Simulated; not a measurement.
# Ta3N5: lattice vibrations and screening

The task, for Ta3N5: find the equilibrium cell, tighten the relaxation for response calculations and get the zone-centre modes.

Program: an electronic-structure code. Level of theory: DFT PBEsol, scalar-relativistic, plane waves, PAW. These are calculated values, not measurements.

### Step 1. The structure to begin with

The structure is orthorhombic, space group Cmcm (No. 63). Conventional cell: a = 3.886 Å, b = 10.212 Å, c = 10.262 Å, α = 90.00°, β = 90.00°, γ = 90.00°. Ta (site symmetry m2m) has 6 N at 2.04 to 2.14 Å as nearest neighbours. Ta (site symmetry m) is surrounded by 6 N at 1.96 to 2.24 Å. Around N (site symmetry m2m) lie 4 Ta at 2.06 to 2.22 Å. Around N (site symmetry m) lie 3 Ta at 1.96 to 2.04 Å. Around N (site symmetry m) lie 4 Ta at 2.03 to 2.24 Å.

Structure file:

```
Ta N
1.0
     1.94310   -5.10590    0.00000
     1.94310    5.10590    0.00000
     0.00000    0.00000   10.26240
Ta N
6 10
Direct
  0.80290 0.19710 0.25000
  0.19710 0.80290 0.75000
  0.86545 0.13455 0.55906
  0.13455 0.86545 0.05906
  0.13455 0.86545 0.44094
  0.86545 0.13455 0.94094
  0.23678 0.76322 0.25000
  0.76322 0.23678 0.75000
  0.95299 0.04701 0.11949
  0.04701 0.95299 0.61949
  0.04701 0.95299 0.88051
  0.95299 0.04701 0.38051
  0.69138 0.30862 0.07378
  0.30862 0.69138 0.57378
  0.30862 0.69138 0.92622
  0.69138 0.30862 0.42622
```

Source of the structure: the Crystallography Open Database.

(A quick probe on a coarse mesh, which set the mesh and smearing, is not shown.)

### Step 3. Full relaxation

input.yaml

```yaml
crystal:
  lattice:
    - [1.9431, -5.1059, 0.0]
    - [1.9431, 5.1059, 0.0]
    - [0.0, 0.0, 10.2624]
  atoms:
    - { symbol: Ta, position: [0.8029, 0.1971, 0.25] }
    - { symbol: Ta, position: [0.1971, 0.8029, 0.75] }
    - { symbol: Ta, position: [0.86545, 0.13455, 0.55906] }
    - { symbol: Ta, position: [0.13455, 0.86545, 0.05906] }
    - { symbol: Ta, position: [0.13455, 0.86545, 0.44094] }
    - { symbol: Ta, position: [0.86545, 0.13455, 0.94094] }
    - { symbol: "N", position: [0.23678, 0.76322, 0.25] }
    - { symbol: "N", position: [0.76322, 0.23678, 0.75] }
    - { symbol: "N", position: [0.95299, 0.04701, 0.11949] }
    - { symbol: "N", position: [0.04701, 0.95299, 0.61949] }
    - { symbol: "N", position: [0.04701, 0.95299, 0.88051] }
    - { symbol: "N", position: [0.95299, 0.04701, 0.38051] }
    - { symbol: "N", position: [0.69138, 0.30862, 0.07378] }
    - { symbol: "N", position: [0.30862, 0.69138, 0.57378] }
    - { symbol: "N", position: [0.30862, 0.69138, 0.92622] }
    - { symbol: "N", position: [0.69138, 0.30862, 0.42622] }
basis:
  ecutwfc: 420
kpoints:
  mp_grid: { grid: [8, 8, 4] }
hamiltonian:
  xc: pbesol
scf:
  occupations: { method: gaussian, width: 0.02 }
output:
  forces: true
  stress: true
  eigenvalues: true
  write_density: true
  write_potential: true
  elf: true
  volumetric_format: npy
relax:
  adjacent_minimum: "off"
  f_tol: 0.005
  max_steps: 80
  cell: { stress_tol: 0.05 }
```

The run is started by

```sh
$ dft run input.yaml --threads 8 --pin off --max-ram 22528MiB --backend cpu --events-out ev --progress --plain --runs-dir out
```

Further runs follow: a stricter relaxation; phonons at the zone centre; linear response at Γ.

Q: Predict the outcome of this session. Wanted: relaxed cell; volume; formation energy; optical modes at Γ; ε∞, principal values; ε0 with the ions free; mean Born charges; LO modes for q along z (for each run or level that gives them).

As calculated:

| quantity | value |
| --- | --- |
| relaxed cell (conventional) | a = 3.878 Å, b = 10.215 Å, c = 10.237 Å, α = 90.00°, β = 90.00°, γ = 90.00° |
| space group (0.01 Å) | Cmcm (No. 63) |
| volume | 12.67 Å³/atom |
| formation energy (elements from runs with the same settings, not shown) | -1.15 eV/atom |
| optical modes at Γ (without the LO field) | 84 to 884 cm⁻¹ |
| ε∞, principal values | 10.50, 10.90, 11.17 |
| ε0 with the ions free | 35.9, 39.0, 54.8 |
| mean Born charges | Ta +6.92 to +7.54, N -4.43 to -4.06 e |
| LO modes for q along z | 96, 203, 307, 504, 571, 643, 808 cm⁻¹ |
| optical modes at Γ (without the LO field) | 84 to 884 cm⁻¹ |
| ε∞, principal values | 10.50, 10.90, 11.16 |
| ε0 with the ions free | 35.9, 39.0, 54.7 |
| mean Born charges | Ta +6.92 to +7.54, N -4.43 to -4.06 e |
| LO modes for q along z | 96, 204, 308, 505, 571, 643, 808 cm⁻¹ |

Relaxation left the volume within 0.5 % of the start. All optical modes at Γ are real, so no distortion that keeps the cell lowers the energy to second order; that says nothing of other wave vectors. The ions give 75 % of the static dielectric constant. By the run's own warning the mesh is too coarse for the force constants and what follows from them. All optical modes at Γ are real. Spin-orbit coupling is left out, which matters for the bands of Ta.

**Sources of the measured values.**

Orthorhombic Ta₃N₅ (Cmcm, anosovite type) is built from distorted TaN₆ octahedra that share edges and corners, with filled N 2p states below the gap and empty Ta 5d states above it. Grazing-incidence XRD on polycrystalline films, sputtered on silicon as bixbyite Ta₂N₃ and converted in ammonia, gives a = 3.88, b = 10.17 and c = 10.25 Å, each ± 0.01 Å [1]. This cell is slightly smaller than that of ideal Ta₃N₅, a contraction that earlier work ascribed to defects [1]; the films also contain lattice oxygen [1].

Room-temperature Raman spectra of such films show a prominent A_g mode at 270 cm⁻¹, which weakens and redshifts after the hottest anneal, and a high-frequency mode at 910 cm⁻¹ [1]. In XPS of air-exposed films, the nitride components lie at 24.8 eV (Ta 4f₇/₂) and 396.5 eV (N 1s) [1].

The absorption edge depends on how the spectrum is read. Photothermal deflection on a film on fused silica shows two linear Tauc regimes, interpreted as phonon absorption and emission about an indirect gap of 2.18 eV [1]. For atomic-layer-deposited films on quartz, transitions at about 2.10 and 2.50 eV are both taken as direct, following an earlier study [2]. Nitrided 100 nm films on quartz have edges near 2.1 and 2.6 eV, both undoped and with 3% La [3]. In powders, the absorption peak assigned to the N 2p → Ta 5d transition is at 545 nm [4]; being a maximum, it lies above the onset. Zero-point motion probably places these measured gaps below the static-lattice one.

Mott–Schottky analysis of powder deposited on FTO puts the flat-band potential near −0.32 V vs NHE at pH 8.5, with the conduction-band edge estimated to be about 0.2 V more negative [5].

Sources

[1] "Indirect bandgap, optoelectronic properties, and photoelectrochemical characteristics of high-purity Ta3N5 photoelectrodes" (2021, doi:10.1039/d1ta05282a)
[2] "Tantalum nitride films integrated with transparent conductive oxide substrates via atomic layer deposition for photoelectrochemical water splitting" (2016, doi:10.1039/c6sc02116f)
[3] "Decoupling light absorption and carrier transport via heterogeneous doping in Ta3N5 thin film photoanode" (2022, doi:10.1038/s41467-022-35538-1)
[4] "Origin of the overall water splitting activity of Ta3N5 revealed by ultrafast transient absorption spectroscopy" (2019, doi:10.1039/c9sc00217k)
[5] "Achievement of visible-light-driven Z-scheme overall water splitting using barium-modified Ta3N5 as a H2-evolving photocatalyst" (2016, doi:10.1039/c6sc02750d)

Wall times, where recorded: PBEsol single point (16 atoms), 3.5 s; PBEsol cell relaxation (2 runs, 16 atoms), 44 to 72 s each; PBEsol phonon run, 21 min. They ran on 8 threads of Arm Neoverse V1 or Intel Xeon Platinum 8488C (Sapphire Rapids). This isn't a like-for-like benchmark. The hosts were shared, and the program was a development build.
